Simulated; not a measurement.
**Te: response to strain**

Aim: deform Te (equal xy, yz and zx engineering shear strains of +3 %) and compute stress, forces and field gradients with LAPW, PAW and all-electron datasets made for the crystal.

Program: an electronic-structure code. Level of theory: DFT LDA, scalar-relativistic. These are calculated values, not measurements.

## Step 1: Starting point

Symmetry: P3_121, No. 152, trigonal system. Conventional cell: a = 4.458 Å, b = 4.458 Å, c = 5.925 Å, α = 90.00°, β = 90.00°, γ = 120.00°. Te (site symmetry 2) has 2 Te at 2.79 Å as nearest neighbours.

Coordinates:

```cif
data_structure
_symmetry_space_group_name_H-M 'P3_121'
_symmetry_Int_Tables_number 152
_cell_length_a 4.4580
_cell_length_b 4.4580
_cell_length_c 5.9250
_cell_angle_alpha 90.000
_cell_angle_beta 90.000
_cell_angle_gamma 120.000
_cell_volume 101.98
loop_
_atom_site_label
_atom_site_type_symbol
_atom_site_symmetry_multiplicity
_atom_site_Wyckoff_symbol
_atom_site_fract_x
_atom_site_fract_y
_atom_site_fract_z
_atom_site_occupancy
Te1 Te 3 a 0.74500 0.00000 0.33333 1
```

The file gives the conventional cell by its symmetry; the runs use the cell typed in the input.

Atoms are numbered in the order of the input: Te1, Te2, Te3.

## Step 2: After the deformation

Space group P3_121 before, P1 after.

## Step 3: All-electron LAPW

Contents of input.yaml:

```yaml
crystal:
  lattice:
    - [4.4579994587, 0.0668699919, 0.0668699919]
    - [-2.1710886177, 3.8273057854, 0.0244761158]
    - [0.088875, 0.088875, 5.925]
  atoms:
    - { symbol: Te, position: [0.745, 0.0, 0.3333333333] }
    - { symbol: Te, position: [0.0, 0.745, 0.6666666667] }
    - { symbol: Te, position: [0.255, 0.255, 0.0] }
kpoints:
  mp_grid: { grid: [9, 9, 6] }
  band_path:
    path:
      - [0.0, 0.0, 0.0]
      - [0.0, -0.5, 0.0]
      - [0.0, 0.0, 0.5]
      - [0.0, 0.0, 0.0]
      - [-0.5, 0.0, 0.0]
      - [-0.5, 0.5, -0.5]
      - [0.0, 0.0, 0.0]
      - [-0.5, 0.0, -0.5]
      - [-0.5, 0.5, 0.0]
    npoints: 5
scf:
  occupations: { method: fermi_dirac, width: 0.08 }
hamiltonian:
  xc: lda
  pseudopotentials: { kind: all_electron, lapw: { basis_error: 0.0005 } }
output:
  forces: true
  stress: true
  eigenvalues: true
```

On the command line:

```
$ dft run input.yaml --threads 1 --pin off --max-ram 6144MiB --backend cpu --events-out ev --progress --plain --runs-dir out
```

The log of the run, shortened:

```text
LAPW: plane waves up to 8.614 Å⁻¹, error target 5.0e-4 eV per atom; small_component_spin mean_spin; Te in spheres of 1.375 Å, 24 of its electrons in bands, Dirac shells []
[...]
Pseudopotentials: kind: all_electron
Pseudopotential: Te, LAPW, valence charge 24, Koelling and Harmon's equation, gaussian nucleus
Functional definition: SPW92
[...]
Crystal: 3 atoms, lattice volume = 101.908 Å³
Basis set: ecut = 282.67398971119337 eV, 1085 PW (Γ), exchange–correlation at level 2
Bands: 44, of which v1, the nominal top of the filled ones, is band 36 counted from 1 (35 counted from 0)
Symmetry: 1 space group operations
Space group: P1 (ITA 1), of the structure as read, at distance tolerance 4.7e-5 Å
k-points: 244 of 486 (time reversal used)
[...]
SCF iter   1: F=—  HF=-554195.255195 eV  |F-HF|=—  |Δ(HF+E_count)|=         —  Δρ=1.30e-2  dr2=1.29e-1  ethr=1.79e-4  ⟨swp⟩=3.0  Hψ=70710  notcnv=0
[...]
the basis was enlarged: its passes take 526.8 KiB over the memory plan, 1 of 1 planned eigensolver slots
[...]
SCF iter   8: F=-554195.203380 eV  HF=-554195.203380 eV  |F-HF|=4.66e-10  |Δ(HF+E_count)|=   1.47e-7  Δρ=3.41e-6  dr2=1.86e-8  ethr=2.30e-10  ⟨swp⟩=2.0  Hψ=31290  notcnv=0
[...]
NSCF: frozen V_eff on 41 k-points
SCF converged after 8 iterations
Free energy (F): -554195.203380 eV
[...]
E sigma→0 (E₀):  -554195.202144 eV
Entropy (-TS):   -0.002471 eV (-0.824 meV/atom)
Fermi energy:    10.550772 eV
[...]
--- Forces (eV/Å), atoms counted from 1 ---
  atom   1  Te    -0.61036881    -0.04347075     0.16237584
  atom   2  Te     0.26477104    -0.29254601     0.13879715
  atom   3  Te     0.34560648     0.33602486    -0.30117301
[...]
--- Stress (GPa, compression-positive) ---
        0.235453       0.145774      -0.918590
        0.145774      -1.033939      -1.459363
       -0.918590      -1.459363       0.185887
  P = ⅓ Tr σ = -0.2042 GPa (-2.042 kbar)
--- Band table (eV; the first three rows and the last of 244) ---
[...]
```

It took 6.8 min on 1 thread of Arm Neoverse V2, shared host; peak memory 1.3 GiB.

In short: pressure -0.20 GPa; gap 0.10 eV; largest force 0.633 eV/Å.

## Step 4: PAW with frozen cores

Contents of input.yaml:

```yaml
crystal:
  lattice:
    - [4.4579994587, 0.0668699919, 0.0668699919]
    - [-2.1710886177, 3.8273057854, 0.0244761158]
    - [0.088875, 0.088875, 5.925]
  atoms:
    - { symbol: Te, position: [0.745, 0.0, 0.3333333333] }
    - { symbol: Te, position: [0.0, 0.745, 0.6666666667] }
    - { symbol: Te, position: [0.255, 0.255, 0.0] }
kpoints:
  mp_grid: { grid: [9, 9, 6] }
scf:
  occupations: { method: fermi_dirac, width: 0.08 }
hamiltonian:
  xc: lda
  pseudopotentials: { kind: paw }
output:
  forces: true
  stress: true
  eigenvalues: true
  efg: { contact_densities: true }
```

On the command line:

```
$ dft run input.yaml --threads 1 --pin off --max-ram 6144MiB --backend cpu --events-out ev --progress --plain --runs-dir out
```

The log of the run, shortened:

```text
Te: output.efg is read without spin–orbit coupling, which moves field gradients at and beside such atoms by some per cent and up to a factor of two; PAW files take it under magnetization.noncollinear and magnetization.spin_orbit
[...]
Pseudopotentials: kind: paw
Pseudopotential: Te, paw, valence charge 16, recommended cutoff 420 eV (normal)
[... 1 set-up line as earlier in the session ...]
[...]
Crystal: 3 atoms, lattice volume = 101.908 Å³
Basis set: ecut = 420 eV, 2005 PW (Γ)
Bands: 29, of which v1, the nominal top of the filled ones, is band 24 counted from 1 (23 counted from 0)
[... 2 set-up lines as earlier in the session ...]
k-points: 244 of 486 (time reversal used)
[...]
SCF iter   1: F=—  HF=-20481.467629 eV  |F-HF|=—  |Δ(HF+E_count)|=         —  Δρ=4.31e-3  dr2=7.08e-3  ethr=1.77e-3  ⟨swp⟩=7.1  Hψ=32737  notcnv=0
[...]
  atom   1  Te    -0.61079165    -0.04321969     0.16224910
  atom   2  Te     0.26520730    -0.29357648     0.13851064
  atom   3  Te     0.34558286     0.33679858    -0.30075997
[...]
--- Stress (GPa, compression-positive) ---
        0.214528       0.144687      -0.917237
        0.144687      -1.052121      -1.456670
       -0.917237      -1.456669       0.164876
  P = ⅓ Tr σ = -0.2242 GPa (-2.242 kbar)
--- PAW observables at the nuclei: V_zz in 10²¹ V/m², potentials from the cell's mean, atoms counted from 1 ---
  atom   1  Te V_zz =   -55.576562   η = 0.3734   by run symmetry: allowed
            electrostatic potential = -8646.926877 V   contact ρ = 1463005.725139 e/Å³
  atom   2  Te V_zz =   -60.741370   η = 0.3729   by run symmetry: allowed
            electrostatic potential = -8646.922259 V   contact ρ = 1463006.894831 e/Å³
  atom   3  Te V_zz =   -57.568061   η = 0.3535   by run symmetry: allowed
            electrostatic potential = -8646.925319 V   contact ρ = 1463005.274825 e/Å³
--- Band table (eV; the first three rows and the last of 244) ---
[...]
```

Run time: 61 s. Hardware: 1 thread of Arm Neoverse V2, shared host; peak memory 0.7 GiB.

This run gives: pressure -0.22 GPa; largest force 0.633 eV/Å; Vzz Te1 -55.6 (η = 0.37), Te2 -60.7 (η = 0.37), Te3 -57.6 (η = 0.35) (10²¹ V/m²).

## Step 5: All-electron PAW on datasets made for the crystal

input.yaml, as its differences from that of step 4:

```diff
@@ -15,3 +15,3 @@
   xc: lda
-  pseudopotentials: { kind: paw }
+  pseudopotentials: { kind: all_electron, datasets: crystal }
 output:
```

On the command line:

```
$ dft run input.yaml --threads 1 --pin off --max-ram 6144MiB --backend cpu --events-out ev --progress --plain --runs-dir out
```

The log of the run, shortened:

```text
[...]
Te: output.efg is read without spin–orbit coupling, which moves field gradients at and beside such atoms by some per cent and up to a factor of two; PAW files take it under magnetization.noncollinear and magnetization.spin_orbit
[...]
[... 1 set-up line as earlier in the session ...]
Pseudopotential: Te, paw, valence charge 16, recommended cutoff 140 eV (normal), Koelling and Harmon's equation, gaussian nucleus
[... 1 set-up line as earlier in the session ...]
[...]
Crystal: 3 atoms, lattice volume = 101.908 Å³
Basis set: ecut = 140 eV, 389 PW (Γ)
Bands: 13, of which v1, the nominal top of the filled ones, is band 9 counted from 1 (8 counted from 0)
[... 2 set-up lines as earlier in the session ...]
k-points: 244 of 486 (time reversal used)
[...]
--- PAW observables at the nuclei: V_zz in 10²¹ V/m², potentials from the cell's mean, atoms counted from 1 ---
  atom   1  Te V_zz =   -55.693170   η = 0.3724   by run symmetry: allowed
            electrostatic potential = -8642.735943 V   contact ρ = 1462810.633708 e/Å³
  atom   2  Te V_zz =   -60.925016   η = 0.3710   by run symmetry: allowed
            electrostatic potential = -8642.735571 V   contact ρ = 1462811.818373 e/Å³
  atom   3  Te V_zz =   -57.723901   η = 0.3528   by run symmetry: allowed
            electrostatic potential = -8642.736699 V   contact ρ = 1462810.193270 e/Å³
--- Band table (eV; the first three rows and the last of 244) ---
  k-point 0: bands = ["-3.3767", "-0.0399", "0.0494", "7.2582", "7.5250", "7.5913", "8.7465", "8.8204", "9.8196", "11.2732", "11.6815", "12.2081", "15.2966"]
[...]
  guard bands above this table: 0 of the run's 13 bands, where the rule asks 2: the bands that hold charge and the lowest empty level above them stay in the table. A level can be missing at the table's top as with no guard band: raise scf.n_extra_bands
```

It took 34 s on 1 thread of Arm Neoverse V2, shared host; peak memory 0.86 GiB.

Read from it: pressure -0.21 GPa; largest force 0.634 eV/Å; Vzz Te1 -55.7 (η = 0.37), Te2 -60.9 (η = 0.37), Te3 -57.7 (η = 0.35) (10²¹ V/m²).

## Step 6: Stress and forces compared

Stress (GPa, compression positive):

| method | xx | yy | zz | yz | xz | xy |
| --- | --- | --- | --- | --- | --- | --- |
| LAPW | 0.24 | -1.03 | 0.19 | -1.46 | -0.92 | 0.15 |
| PAW | 0.21 | -1.05 | 0.16 | -1.46 | -0.92 | 0.14 |
| crystal datasets | 0.23 | -1.04 | 0.19 | -1.46 | -0.92 | 0.15 |

Forces (eV/Å):

| atom | LAPW x | LAPW y | LAPW z | PAW x | PAW y | PAW z | crystal datasets x | crystal datasets y | crystal datasets z |
| --- | --- | --- | --- | --- | --- | --- | --- | --- | --- |
| Te1 | -0.610 | -0.043 | 0.162 | -0.611 | -0.043 | 0.162 | -0.611 | -0.043 | 0.162 |
| Te2 | 0.265 | -0.293 | 0.139 | 0.265 | -0.294 | 0.139 | 0.265 | -0.293 | 0.139 |
| Te3 | 0.346 | 0.336 | -0.301 | 0.346 | 0.337 | -0.301 | 0.346 | 0.336 | -0.301 |

```
          method  pressure (GPa)  gap on the k mesh (eV)  largest force (eV/Å)  Vzz Te1 (10²¹ V/m²)  Vzz Te2 (10²¹ V/m²)  Vzz Te3 (10²¹ V/m²)  SCF cycles, all passes
            LAPW           -0.20                    0.10                 0.633                    –                    –                    –                       8
             PAW           -0.22                       –                 0.633               -55.58               -60.74               -57.57                       7
crystal datasets           -0.21                       –                 0.634               -55.69               -60.93               -57.72                       7
```

## Step 7: Outcome

| quantity | value |
| --- | --- |
| pressure | LAPW -0.20, PAW -0.22, crystal datasets -0.21 GPa |
| largest shear or deviatoric stress (LAPW) | 1.46 GPa |

**Reading.** The largest part of the stress beyond the pressure is 1.46 GPa in size, in the yz component; the atoms are carried along and not relaxed. No run of the undeformed cell stands beside it, so the pressure holds what the given cell had before the change. PAW: stress within 0.02 GPa of LAPW, forces within 1 meV/Å. Crystal datasets: stress within 0.01 GPa of LAPW, forces within 1 meV/Å. Spin-orbit coupling is left out, though the cell holds Te; in elements this heavy it can shift bands and gaps by tenths of an eV.
